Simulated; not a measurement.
# WS2: symmetry broken, then relaxed, part 3 of 3

This session takes WS2 and sets out to relax the cell and break the symmetry and see whether a relaxation comes back.

DFT LDA, scalar-relativistic, plane waves, PAW.

## 8. Relaxing from there

The COD entry's cell or inner coordinates are ideal or old and differ from later refinements, so a difference from it is no clean test against experiment.

input.yaml

```yaml
crystal:
  lattice:
    - [3.1268885866, 0.0, 0.0]
    - [-1.5634442933, 2.7079649508, 0.0]
    - [0.0, 0.0, 12.1559717714]
  atoms:
    - { symbol: W, position: [0.2475168208, 0.6202599525, 0.253684411] }
    - { symbol: W, position: [0.7447682945, 0.4357812664, 0.7430841821] }
    - { symbol: S, position: [0.2419490364, 0.621345531, 0.6044246257] }
    - { symbol: S, position: [0.7734900331, 0.3825714916, 0.134224902] }
    - { symbol: S, position: [0.3690886821, 0.6455873483, 0.8972320151] }
    - { symbol: S, position: [0.6231871332, 0.2944544103, 0.367349864] }
basis:
  ecutwfc: 420
kpoints:
  mp_grid: { grid: [12, 12, 2] }
hamiltonian:
  xc: lda
scf:
  occupations: { method: gaussian, width: 0.05 }
output:
  forces: true
  stress: true
  eigenvalues: true
relax:
  adjacent_minimum: "off"
  f_tol: 0.01
  max_steps: 80
  cell: { stress_tol: 0.1 }
```

Started as:

```
$ dft run input.yaml --threads 1 --pin off --max-ram 2560MiB --backend cpu --events-out ev --progress --plain --runs-dir out
```

Standard output:

```text
Warning: RAYON_NUM_THREADS=1 ignored (pool sized by the plan → 1); use --threads N
[... 7 set-up lines as earlier in the session ...]
Crystal: 6 atoms, lattice volume = 102.931 Å³
Basis set: ecut = 420 eV, 2009 PW (Γ)
Bands: 32, of which v1, the nominal top of the filled ones, is band 26 counted from 1 (25 counted from 0)
Symmetry: 1 space group operations
Space group: P1 (ITA 1), of the structure as read, at distance tolerance 4.7e-5 Å
k-points: 148 of 288 (time reversal used)
[... 10 set-up lines as earlier in the session ...]
SCF iter   1: F=—  HF=-23738.339990 eV  |F-HF|=—  |Δ(HF+E_count)|=         —  Δρ=1.05e-2  dr2=1.71e-1  ethr=1.77e-3  ⟨swp⟩=6.6  Hψ=22508  notcnv=0
preconditioner: auto → Resta (q_TF=auto, 2.435 Å⁻¹)  ε∞=8.5  [insulator: Δε(μ)=0.191 eV  Ē_g=8.019 eV  σ=0.050 eV  W_gap=0.99  n_scr=26 (ndim 8)  ℏωp=22.0 eV  f_vac=0.004  D(μ)=0.01/eV (n_scr^D=0)  ε∞_Penn≈8.5]
SCF iter   2: F=—  HF=-23738.317677 eV  |F-HF|=—  |Δ(HF+E_count)|=   2.23e-2  Δρ=5.71e-3  dr2=4.74e-2  ethr=3.30e-4  ⟨swp⟩=1.8  Hψ=6215  notcnv=0  defer=113
SCF iter   3: F=—  HF=-23738.309763 eV  |F-HF|=—  |Δ(HF+E_count)|=   7.91e-3  Δρ=6.13e-4  dr2=4.24e-4  ethr=9.12e-5  ⟨swp⟩=2.0  Hψ=7066  notcnv=0  defer=155
SCF iter   4: F=—  HF=-23738.309698 eV  |F-HF|=—  |Δ(HF+E_count)|=   6.49e-5  Δρ=1.49e-4  dr2=3.60e-5  ethr=8.16e-7  ⟨swp⟩=2.0  Hψ=7206  notcnv=0  defer=155
SCF iter   5: F=—  HF=-23738.309698 eV  |F-HF|=—  |Δ(HF+E_count)|=   3.92e-7  Δρ=3.52e-5  dr2=2.83e-6  ethr=6.92e-8  ⟨swp⟩=2.4  Hψ=6606  notcnv=0  defer=167
SCF iter   6: F=—  HF=-23738.309698 eV  |F-HF|=—  |Δ(HF+E_count)|=   2.18e-7  Δρ=7.66e-6  dr2=1.84e-7  ethr=5.43e-9  ⟨swp⟩=2.4  Hψ=6319  notcnv=0  defer=169
SCF iter   7: F=-23738.309698 eV  HF=-23738.309698 eV  |F-HF|=1.07e-8  |Δ(HF+E_count)|=   2.88e-8  Δρ=2.05e-6  dr2=1.46e-8  ethr=1.92e-10  ⟨swp⟩=9.8  Hψ=19317  notcnv=0
SCF 1 converged in 7 iterations: F = -23738.309698 eV  dr2 = 1.46e-8
relax step   1: F+E_penalty+E_count = -23738.30969772 eV  Δ(F+E_penalty+E_count) = +0.000e0 eV  max|allowed force component| = 9.573e0 eV/Å  Δτ_max = 0.0000 Å  P = +13.576 GPa  Ω = 102.931 Å³  (7 SCF iters, dr2 threshold 1.00e-7 eV, accepted)
Crystal: 6 atoms, lattice volume = 103.761 Å³
[... 2 set-up lines as earlier in the session ...]
iter 1 solved again at ethr=8.66e-4 eV; its pass at ethr=3.10e-3 eV (dr2=4.50e-1 eV) is discarded
SCF iter   1: F=—  HF=-23742.103795 eV  |F-HF|=—  |Δ(HF+E_count)|=         —  Δρ=1.95e-2  dr2=4.40e-1  ethr=8.66e-4  ⟨swp⟩=1.0  Hψ=27765  notcnv=0
preconditioner: auto → Resta (q_TF=auto, 2.432 Å⁻¹)  ε∞=8.2  [insulator: Δε(μ)=0.499 eV  Ē_g=8.174 eV  σ=0.050 eV  W_gap=1.00  n_scr=26 (ndim 8)  ℏωp=21.9 eV  f_vac=0.002  D(μ)=0.00/eV (n_scr^D=0)  ε∞_Penn≈8.2]
SCF iter   2: F=—  HF=-23742.008428 eV  |F-HF|=—  |Δ(HF+E_count)|=   9.54e-2  Δρ=1.01e-2  dr2=1.04e-1  ethr=8.47e-4  ⟨swp⟩=2.1  Hψ=6068  notcnv=0
SCF iter   3: F=—  HF=-23741.977790 eV  |F-HF|=—  |Δ(HF+E_count)|=   3.06e-2  Δρ=1.02e-3  dr2=7.83e-4  ethr=1.99e-4  ⟨swp⟩=2.6  Hψ=8614  notcnv=0  defer=2
SCF iter   4: F=—  HF=-23741.977675 eV  |F-HF|=—  |Δ(HF+E_count)|=   1.15e-4  Δρ=1.83e-4  dr2=6.81e-5  ethr=1.51e-6  ⟨swp⟩=2.1  Hψ=7905  notcnv=0  defer=2
SCF iter   5: F=—  HF=-23741.977663 eV  |F-HF|=—  |Δ(HF+E_count)|=   1.12e-5  Δρ=4.58e-5  dr2=9.19e-6  ethr=1.31e-7  ⟨swp⟩=2.3  Hψ=6333  notcnv=0  defer=2
SCF iter   6: F=—  HF=-23741.977661 eV  |F-HF|=—  |Δ(HF+E_count)|=   1.91e-6  Δρ=1.33e-5  dr2=9.14e-7  ethr=1.77e-8  ⟨swp⟩=2.2  Hψ=5832  notcnv=0  defer=2
SCF iter   7: F=-23741.977661 eV  HF=-23741.977661 eV  |F-HF|=4.38e-8  |Δ(HF+E_count)|=   2.29e-7  Δρ=4.13e-6  dr2=5.89e-8  ethr=1.15e-9  ⟨swp⟩=5.9  Hψ=17732  notcnv=0
SCF 2 converged in 7 iterations: F = -23741.977661 eV  dr2 = 5.89e-8
relax step   2: F+E_penalty+E_count = -23741.97766122 eV  Δ(F+E_penalty+E_count) = -3.668e0 eV  max|allowed force component| = 2.849e0 eV/Å  Δτ_max = 0.1947 Å  P = -3.533 GPa  Ω = 103.761 Å³  energy of the carried Pulay correction = -1.430e-4 eV  (7 SCF iters, dr2 threshold 6.00e-7 eV, accepted)
Crystal: 6 atoms, lattice volume = 104.467 Å³
Basis set: ecut = 420 eV, 2023 PW (Γ)
iter 1 solved again at ethr=3.62e-4 eV; its pass at ethr=3.10e-3 eV (dr2=1.88e-1 eV) is discarded
SCF iter   1: F=—  HF=-23743.309544 eV  |F-HF|=—  |Δ(HF+E_count)|=         —  Δρ=1.46e-2  dr2=1.93e-1  ethr=3.62e-4  ⟨swp⟩=1.1  Hψ=27823  notcnv=0
preconditioner: auto → Resta (q_TF=auto, 2.429 Å⁻¹)  ε∞=7.7  [insulator: Δε(μ)=0.809 eV  Ē_g=8.438 eV  σ=0.050 eV  W_gap=1.00  n_scr=26 (ndim 8)  ℏωp=21.8 eV  f_vac=0.009  D(μ)=0.00/eV (n_scr^D=0)  ε∞_Penn≈7.7]
SCF iter   2: F=—  HF=-23743.269887 eV  |F-HF|=—  |Δ(HF+E_count)|=   3.97e-2  Δρ=7.82e-3  dr2=5.13e-2  ethr=3.62e-4  ⟨swp⟩=1.8  Hψ=4985  notcnv=0
SCF iter   3: F=—  HF=-23743.254616 eV  |F-HF|=—  |Δ(HF+E_count)|=   1.53e-2  Δρ=7.81e-4  dr2=1.37e-3  ethr=9.87e-5  ⟨swp⟩=2.2  Hψ=7860  notcnv=0
SCF iter   4: F=—  HF=-23743.254306 eV  |F-HF|=—  |Δ(HF+E_count)|=   3.10e-4  Δρ=1.92e-4  dr2=2.67e-4  ethr=2.64e-6  ⟨swp⟩=2.2  Hψ=6870  notcnv=0
SCF iter   5: F=—  HF=-23743.254232 eV  |F-HF|=—  |Δ(HF+E_count)|=   7.38e-5  Δρ=6.71e-5  dr2=3.03e-5  ethr=5.14e-7  ⟨swp⟩=2.1  Hψ=5757  notcnv=0
SCF iter   6: F=—  HF=-23743.254222 eV  |F-HF|=—  |Δ(HF+E_count)|=   9.37e-6  Δρ=2.04e-5  dr2=9.83e-7  ethr=5.83e-8  ⟨swp⟩=2.0  Hψ=6157  notcnv=0
SCF iter   7: F=-23743.254222 eV  HF=-23743.254222 eV  |F-HF|=2.14e-8  |Δ(HF+E_count)|=   1.75e-7  Δρ=5.04e-6  dr2=5.09e-8  ethr=1.15e-9  ⟨swp⟩=7.1  Hψ=20042  notcnv=0
SCF 3 converged in 7 iterations: F = -23743.254222 eV  dr2 = 5.09e-8
relax step   3: F+E_penalty+E_count = -23743.25422230 eV  Δ(F+E_penalty+E_count) = -1.277e0 eV  max|allowed force component| = 1.054e0 eV/Å  Δτ_max = 0.1947 Å  P = -1.855 GPa  Ω = 104.467 Å³  energy of the carried Pulay correction = -2.639e-4 eV  (7 SCF iters, dr2 threshold 6.00e-7 eV, accepted)
Crystal: 6 atoms, lattice volume = 101.913 Å³
Basis set: ecut = 420 eV, 1995 PW (Γ)
iter 1 solved again at ethr=2.33e-4 eV; its pass at ethr=3.10e-3 eV (dr2=1.21e-1 eV) is discarded
SCF iter   1: F=—  HF=-23743.381434 eV  |F-HF|=—  |Δ(HF+E_count)|=         —  Δρ=1.02e-2  dr2=1.30e-1  ethr=2.33e-4  ⟨swp⟩=1.1  Hψ=26432  notcnv=0
preconditioner: auto → Resta (q_TF=auto, 2.439 Å⁻¹)  ε∞=7.6  [insulator: Δε(μ)=0.810 eV  Ē_g=8.567 eV  σ=0.050 eV  W_gap=1.00  n_scr=26 (ndim 8)  ℏωp=22.1 eV  f_vac=0.007  D(μ)=0.00/eV (n_scr^D=0)  ε∞_Penn≈7.6]
SCF iter   2: F=—  HF=-23743.363150 eV  |F-HF|=—  |Δ(HF+E_count)|=   1.83e-2  Δρ=4.93e-3  dr2=1.44e-2  ethr=2.33e-4  ⟨swp⟩=2.4  Hψ=6736  notcnv=0
SCF iter   3: F=—  HF=-23743.359682 eV  |F-HF|=—  |Δ(HF+E_count)|=   3.47e-3  Δρ=2.19e-3  dr2=3.40e-3  ethr=2.76e-5  ⟨swp⟩=2.4  Hψ=7064  notcnv=0
SCF iter   4: F=—  HF=-23743.358948 eV  |F-HF|=—  |Δ(HF+E_count)|=   7.34e-4  Δρ=2.51e-4  dr2=1.05e-4  ethr=6.53e-6  ⟨swp⟩=2.7  Hψ=7537  notcnv=0
SCF iter   5: F=—  HF=-23743.358943 eV  |F-HF|=—  |Δ(HF+E_count)|=   4.53e-6  Δρ=1.16e-4  dr2=4.18e-5  ethr=2.02e-7  ⟨swp⟩=2.2  Hψ=6980  notcnv=0
SCF iter   6: F=—  HF=-23743.358938 eV  |F-HF|=—  |Δ(HF+E_count)|=   5.35e-6  Δρ=3.72e-5  dr2=3.00e-6  ethr=8.05e-8  ⟨swp⟩=2.0  Hψ=6168  notcnv=0
SCF iter   7: F=-23743.358937 eV  HF=-23743.358938 eV  |F-HF|=2.57e-7  |Δ(HF+E_count)|=   1.44e-7  Δρ=1.22e-5  dr2=3.67e-7  ethr=1.15e-9  ⟨swp⟩=6.9  Hψ=21547  notcnv=0
SCF 4 converged in 7 iterations: F = -23743.358937 eV  dr2 = 3.67e-7
relax step   4: F+E_penalty+E_count = -23743.35893741 eV  Δ(F+E_penalty+E_count) = -1.047e-1 eV  max|allowed force component| = 4.758e-1 eV/Å  Δτ_max = 0.1043 Å  P = +1.019 GPa  Ω = 101.913 Å³  energy of the carried Pulay correction = +1.770e-4 eV  (7 SCF iters, dr2 threshold 6.00e-7 eV, accepted)
Crystal: 6 atoms, lattice volume = 103.403 Å³
iter 1 solved again at ethr=9.54e-5 eV; its pass at ethr=3.10e-3 eV (dr2=4.96e-2 eV) is discarded
SCF iter   1: F=—  HF=-23743.388673 eV  |F-HF|=—  |Δ(HF+E_count)|=         —  Δρ=6.92e-3  dr2=5.01e-2  ethr=9.54e-5  ⟨swp⟩=1.2  Hψ=25800  notcnv=0
preconditioner: auto → Resta (q_TF=auto, 2.433 Å⁻¹)  ε∞=7.6  [insulator: Δε(μ)=0.879 eV  Ē_g=8.545 eV  σ=0.050 eV  W_gap=1.00  n_scr=26 (ndim 8)  ℏωp=21.9 eV  f_vac=0.009  D(μ)=0.00/eV (n_scr^D=0)  ε∞_Penn≈7.6]
SCF iter   2: F=—  HF=-23743.381743 eV  |F-HF|=—  |Δ(HF+E_count)|=   6.93e-3  Δρ=3.34e-3  dr2=6.20e-3  ethr=9.54e-5  ⟨swp⟩=1.9  Hψ=5557  notcnv=0
SCF iter   3: F=—  HF=-23743.380311 eV  |F-HF|=—  |Δ(HF+E_count)|=   1.43e-3  Δρ=1.50e-3  dr2=1.47e-3  ethr=1.19e-5  ⟨swp⟩=2.1  Hψ=5930  notcnv=0
SCF iter   4: F=—  HF=-23743.380005 eV  |F-HF|=—  |Δ(HF+E_count)|=   3.06e-4  Δρ=1.60e-4  dr2=5.84e-5  ethr=2.82e-6  ⟨swp⟩=2.4  Hψ=7243  notcnv=0
SCF iter   5: F=—  HF=-23743.380003 eV  |F-HF|=—  |Δ(HF+E_count)|=   2.61e-6  Δρ=3.97e-5  dr2=4.25e-6  ethr=1.12e-7  ⟨swp⟩=2.1  Hψ=6328  notcnv=0
SCF iter   6: F=—  HF=-23743.380003 eV  |F-HF|=—  |Δ(HF+E_count)|=   9.77e-8  Δρ=2.42e-5  dr2=1.36e-6  ethr=1.15e-9  ⟨swp⟩=7.3  Hψ=22842  notcnv=0
SCF iter   7: F=-23743.380002 eV  HF=-23743.380002 eV  |F-HF|=4.42e-8  |Δ(HF+E_count)|=   1.92e-7  Δρ=5.09e-6  dr2=7.07e-8  ethr=1.15e-9  ⟨swp⟩=5.0  Hψ=16801  notcnv=0
SCF 5 converged in 7 iterations: F = -23743.380002 eV  dr2 = 7.07e-8
relax step   5: F+E_penalty+E_count = -23743.38000236 eV  Δ(F+E_penalty+E_count) = -2.106e-2 eV  max|allowed force component| = 8.793e-3 eV/Å  Δτ_max = 0.0842 Å  P = +0.027 GPa  Ω = 103.403 Å³  energy of the carried Pulay correction = -8.149e-5 eV  (7 SCF iters, dr2 threshold 6.00e-7 eV, accepted)
Crystal: 6 atoms, lattice volume = 103.022 Å³
iter 1 solved again at ethr=1.46e-6 eV; its pass at ethr=3.10e-3 eV (dr2=7.59e-4 eV) is discarded
SCF iter   1: F=—  HF=-23743.381033 eV  |F-HF|=—  |Δ(HF+E_count)|=         —  Δρ=1.01e-3  dr2=7.15e-4  ethr=1.46e-6  ⟨swp⟩=3.1  Hψ=26445  notcnv=0
preconditioner: auto → Resta (q_TF=auto, 2.434 Å⁻¹)  ε∞=7.6  [insulator: Δε(μ)=0.846 eV  Ē_g=8.545 eV  σ=0.050 eV  W_gap=1.00  n_scr=26 (ndim 8)  ℏωp=22.0 eV  f_vac=0.007  D(μ)=0.00/eV (n_scr^D=0)  ε∞_Penn≈7.6]
SCF iter   2: F=—  HF=-23743.380910 eV  |F-HF|=—  |Δ(HF+E_count)|=   1.22e-4  Δρ=5.28e-4  dr2=1.57e-4  ethr=1.38e-6  ⟨swp⟩=1.4  Hψ=5043  notcnv=0
SCF iter   3: F=—  HF=-23743.380875 eV  |F-HF|=—  |Δ(HF+E_count)|=   3.53e-5  Δρ=1.64e-4  dr2=3.12e-5  ethr=3.03e-7  ⟨swp⟩=2.4  Hψ=6701  notcnv=0
SCF iter   4: F=—  HF=-23743.380871 eV  |F-HF|=—  |Δ(HF+E_count)|=   4.57e-6  Δρ=2.97e-5  dr2=1.52e-6  ethr=5.99e-8  ⟨swp⟩=2.3  Hψ=6574  notcnv=0
SCF iter   5: F=—  HF=-23743.380871 eV  |F-HF|=—  |Δ(HF+E_count)|=   1.78e-8  Δρ=1.36e-5  dr2=4.88e-7  ethr=5.13e-10  ⟨swp⟩=6.4  Hψ=21322  notcnv=0
SCF iter   6: F=-23743.380871 eV  HF=-23743.380871 eV  |F-HF|=2.24e-8  |Δ(HF+E_count)|=   4.15e-8  Δρ=4.14e-6  dr2=4.20e-8  ethr=5.13e-10  ⟨swp⟩=4.8  Hψ=16134  notcnv=0
SCF 6 converged in 6 iterations: F = -23743.380871 eV  dr2 = 4.20e-8
relax step   6: F+E_penalty+E_count = -23743.38087051 eV  Δ(F+E_penalty+E_count) = -8.681e-4 eV  max|allowed force component| = 1.534e-3 eV/Å  Δτ_max = 0.0121 Å  P = -0.013 GPa  Ω = 103.022 Å³  energy of the carried Pulay correction = -1.569e-5 eV  (6 SCF iters, dr2 threshold 2.67e-7 eV, accepted)
[... 1 set-up line as earlier in the session ...]
iter 1 solved again at ethr=2.48e-7 eV; its pass at ethr=3.10e-3 eV (dr2=1.29e-4 eV) is discarded
SCF iter   1: F=—  HF=-23743.380883 eV  |F-HF|=—  |Δ(HF+E_count)|=         —  Δρ=2.35e-5  dr2=4.93e-8  ethr=2.48e-7  ⟨swp⟩=3.1  Hψ=34689  notcnv=0
eigensolver tolerance schedule: the retry pair's looser diagonalisation over-reported the residual by 2614.29 of it (diagonalisation noise at 0.26 of the residual, at the tolerance the schedule requests for it); recorded, not acted on — ethr = c·dr2/N_el stays at c = 1.0e-1
preconditioner: auto → Resta (q_TF=auto, 2.434 Å⁻¹)  ε∞=7.6  [insulator: Δε(μ)=0.847 eV  Ē_g=8.542 eV  σ=0.050 eV  W_gap=1.00  n_scr=26 (ndim 8)  ℏωp=22.0 eV  f_vac=0.008  D(μ)=0.00/eV (n_scr^D=0)  ε∞_Penn≈7.6]
SCF iter   2: F=—  HF=-23743.380884 eV  |F-HF|=—  |Δ(HF+E_count)|=   1.27e-6  Δρ=1.20e-5  dr2=1.18e-8  ethr=9.48e-11  ⟨swp⟩=3.2  Hψ=11114  notcnv=0
SCF iter   3: F=—  HF=-23743.380884 eV  |F-HF|=—  |Δ(HF+E_count)|=   1.06e-7  Δρ=2.92e-6  dr2=3.45e-9  ethr=2.27e-11  ⟨swp⟩=1.8  Hψ=6406  notcnv=0
SCF iter   4: F=-23743.380884 eV  HF=-23743.380884 eV  |F-HF|=6.11e-10  |Δ(HF+E_count)|=   5.65e-9  Δρ=9.31e-7  dr2=1.91e-10  ethr=1.00e-12  ⟨swp⟩=4.7  Hψ=21388  notcnv=0
SCF 7 converged in 4 iterations: F = -23743.380884 eV  dr2 = 1.91e-10
relax step   7: F+E_penalty+E_count = -23743.38088403 eV  Δ(F+E_penalty+E_count) = -1.353e-5 eV  max|allowed force component| = 1.524e-3 eV/Å  Δτ_max = 0.0000 Å  P = -0.014 GPa  Ω = 103.022 Å³  stress off target by 4.45e-2 GPa  SCF on the basis re-selected at this cell (its energy is not comparable with the rows above)  (4 SCF iters)
basis re-selected at this cell: Δ(F+E_penalty+E_count) = -1.353e-5 eV, ΔP = -0.001 GPa vs the last step (what re-selecting the basis moved, of the pressure what is left beyond the Pulay correction that the steps carried, after the strain that the cell walked since its last selection, with what the two solves' SCF thresholds leave and, on support functions, any second-order correction that the steps lacked; it is no measure of the basis error at this ecutwfc). This SCF's stress stands 4.45e-2 GPa from its target on what of the cell is left free (relax.cell.stress_tol is 1.00e-1 GPa) and its largest allowed force component is 1.52e-3 eV/Å (relax.f_tol is 1.00e-2 eV/Å): within both
SCF converged after 4 iterations
Free energy (F): -23743.380884 eV
Harris-Foulkes:  -23743.380884 eV  (|F-HF|=6.11e-10)
Internal energy: -23743.380884 eV  (E = F + TS)
E sigma→0 (E₀):  -23743.380884 eV
Fermi energy:    12.462552 eV
--- Per-component energies (eV) ---
  E_band       = -359.231457
  E_kinetic    = 1340.365227
  E_local      = -3432.757887  (includes V_loc(G=0)·N_el)
  E_nonlocal   = 130.609161
  E_hartree    = 1360.210668
  E_xc         = -919.668292
  E_vxc        = -834.671086  (∫ρ·V_xc dr)
  E_paw        = -18894.944520  (= ΣΔE_a)
  E_vpaw       = -283.197985  (= ΣTr[D̂ρ^β])
  E_aug_tail   = -0.000130  (compensation charges beyond the density's cutoff)
  E_ewald      = -3328.374206
  E_core_change = 1.179096  (= ΣΔE_core)
  E_smearing   = -0.000000  (= −TS)
  E_closure    = 0.000000  (closes the sum)
  Σ components = -23743.380884   (vs F -23743.380884, Δ=0.00e0)
--- Forces (eV/Å), atoms counted from 1 ---
  atom   1  W     -0.00043928     0.00070789     0.00039689
  atom   2  W      0.00039421    -0.00073770    -0.00056833
  atom   3  S      0.00013901    -0.00028709     0.00081962
  atom   4  S     -0.00028659     0.00074559     0.00152422
  atom   5  S      0.00026329    -0.00083951    -0.00139993
  atom   6  S     -0.00007066     0.00041082    -0.00077233
  max |Σ_I F_I| component: 1.38e-7 eV/Å
--- Stress (GPa, compression-positive) ---
        0.005540      -0.001385      -0.000219
       -0.001385      -0.003217       0.001025
       -0.000219       0.001025      -0.044425
  P = ⅓ Tr σ = -0.0140 GPa (-0.140 kbar)
--- Band table (eV; the first three rows and the last of 148) ---
  k-point 0: bands = ["-62.4736", "-62.4736", "-26.8003", "-26.8002", "-26.5812", "-26.5812", "-26.5811", "-26.5811", "-3.7554", "-3.4894", "-2.1548", "-1.6407", "4.1587", "5.3386", "7.9894", "8.4541", "8.4550", "8.4691", "8.4696", "9.7386", "9.7395", "9.7986", "9.7987", "10.5899", "10.6402", "12.0418", "14.3549", "14.3567", "14.3650", "14.3662", "14.4330", "14.4354"]
  k-point 1: bands = ["-62.4736", "-62.4736", "-26.8002", "-26.8002", "-26.5812", "-26.5812", "-26.5811", "-26.5811", "-3.6391", "-3.6383", "-1.8876", "-1.8864", "4.6633", "4.6655", "8.4614", "8.4615", "8.4622", "8.4622", "9.0142", "9.0165", "9.7684", "9.7686", "9.7690", "9.7691", "11.7062", "11.7083", "14.3469", "14.3473", "14.3482", "14.3483", "14.5547", "14.5548"]
  k-point 2: bands = ["-62.4722", "-62.4722", "-26.7951", "-26.7951", "-26.6093", "-26.6093", "-26.5875", "-26.5875", "-3.6312", "-3.3649", "-2.1017", "-1.6031", "4.3056", "5.4848", "7.8098", "8.1400", "8.1657", "8.5749", "8.5964", "9.2693", "9.5432", "9.6084", "9.8062", "10.6646", "10.7612", "11.8011", "14.2419", "14.2487", "14.3007", "14.3071", "14.3724", "14.5507"]
  k-point 147: bands = ["-62.4516", "-62.4516", "-26.9882", "-26.9882", "-26.7231", "-26.7231", "-26.6770", "-26.6770", "-1.3016", "-1.3009", "-1.0702", "-1.0698", "4.6117", "4.6126", "5.8650", "5.8656", "6.8579", "6.8594", "7.8653", "7.8656", "9.0906", "9.0914", "10.1861", "10.1868", "10.3716", "10.3717", "14.3861", "14.3863", "14.8143", "14.8152", "15.4022", "15.4022"]
--- Relaxed structure (6 steps of the walk, 6 accepted, 1 SCFs on fresh bases) ---
  F+E_penalty+E_count = -23743.38088403 eV   max|allowed force component| = 1.524e-3 eV/Å   (the final SCF, on the basis selected at the relaxed cell)
  cell:  # Å, volume = 103.0215 Å³
    - [3.126593297327941, 2.7986411920921133e-5, 7.812752874513328e-5]
    - [-1.5632724117202863, 2.7078439919428536, -0.00024178555304403256]
    - [0.00030372557502208585, -0.0009100119038874733, 12.168320113122137]
  atoms:
    - { symbol: W, position: [0.33321402050703763, 0.6657072429225075, 0.24994538238162417] }
    - { symbol: W, position: [0.6667865720449885, 0.3342930844834358, 0.7500548982529421] }
    - { symbol: S, position: [0.33343581799498984, 0.6675434345520384, 0.6216729872169588] }
    - { symbol: S, position: [0.6665266285509129, 0.33227637393408416, 0.12156378580056211] }
    - { symbol: S, position: [0.33347640653228977, 0.6677273151482559, 0.8784359217106608] }
    - { symbol: S, position: [0.6665605544697815, 0.33245254905967875, 0.37832702453725203] }
```

Wall time 6.1 min (1 thread of Intel Xeon Platinum 8259CL at 2.50GHz (Skylake/Cascade Lake), shared host); peak memory 0.67 GiB.

Step by step:

```csv
step,energy from step 1 (eV/cell),largest force component (eV/Å),pressure (GPa),volume (Å³)
1,0.0000,9.5734,13.58,102.93
2,-3.6680,2.8493,-3.53,103.76
3,-4.9445,1.0541,-1.85,104.47
4,-5.0492,0.4758,1.02,101.91
5,-5.0703,0.0088,0.03,103.40
6,-5.0712,0.0015,-0.01,103.02
7,-5.0712,0.0015,-0.01,103.02
```

Step 1 is the start. Step 7 repeats the geometry before it on a plane-wave basis chosen anew for that cell, so its energy need not be comparable with the rows above.

|  | before | after | change |
| --- | --- | --- | --- |
| a (Å) | 3.127 | 3.127 | 0.0 % |
| b (Å) | 3.127 | 3.127 | 0.0 % |
| c (Å) | 12.156 | 12.168 | +0.1 % |
| volume (Å³/atom) | 17.16 | 17.17 | +0.1 % |
| shortest distance (Å) | 1.938 | 2.387 | +23.2 % |
| space group (0.01 Å) | P1 | Cmcm | changed |

## 9. What came out

This closing draws on all 3 parts. 

| quantity | value |
| --- | --- |
| relaxed cell | a = 3.127 Å, b = 3.127 Å, c = 12.156 Å, α = 90.00°, β = 90.00°, γ = 120.00° |
| space group (0.01 Å) | P6_3/mmc (No. 194) |
| volume | 17.16 Å³/atom |
| formation energy (elements from runs with the same settings, not shown) | -0.95 eV/atom |
| cost of the disturbance | 845.2 meV/atom |
| end of the relaxation, from the reference | +0.0 meV/atom |
| final space group | P6_3/mmc (tolerance 0.05 Å; reference P6_3/mmc) |
| volume change | +0.09 % |

**Reading.** The cell shrank by 6.0 % in volume on relaxing. LDA usually gives cells that are too small. Against the measured lattice constant a of WS2, 3.1532 Å (quoted in “Random anion distribution in MSxSe2−x (M = Mo, W) crystals and nanosheets”, 2018, pmc:9078701), the calculated 3.127 Å is off by -0.8 %. Against the measured lattice constant c of WS2, 12.323 Å (quoted in “Random anion distribution in MSxSe2−x (M = Mo, W) crystals and nanosheets”, 2018, pmc:9078701), the calculated 12.156 Å is off by -1.4 %. 2 values of this kind are on record (12.32 to 12.323 Å); this one was drawn at random among those near their median, those with a stated uncertainty first. That is the cell relaxed with LDA, without thermal expansion or zero-point motion. It comes back to the reference (within 1.5 meV/atom), so the structure resists this disturbance. Spin-orbit coupling is left out, which matters for the bands of W. Where a structure here is layered, its layers are held mostly by dispersion, which this level lacks, so their spacing and the stiffness across them are unreliable there.
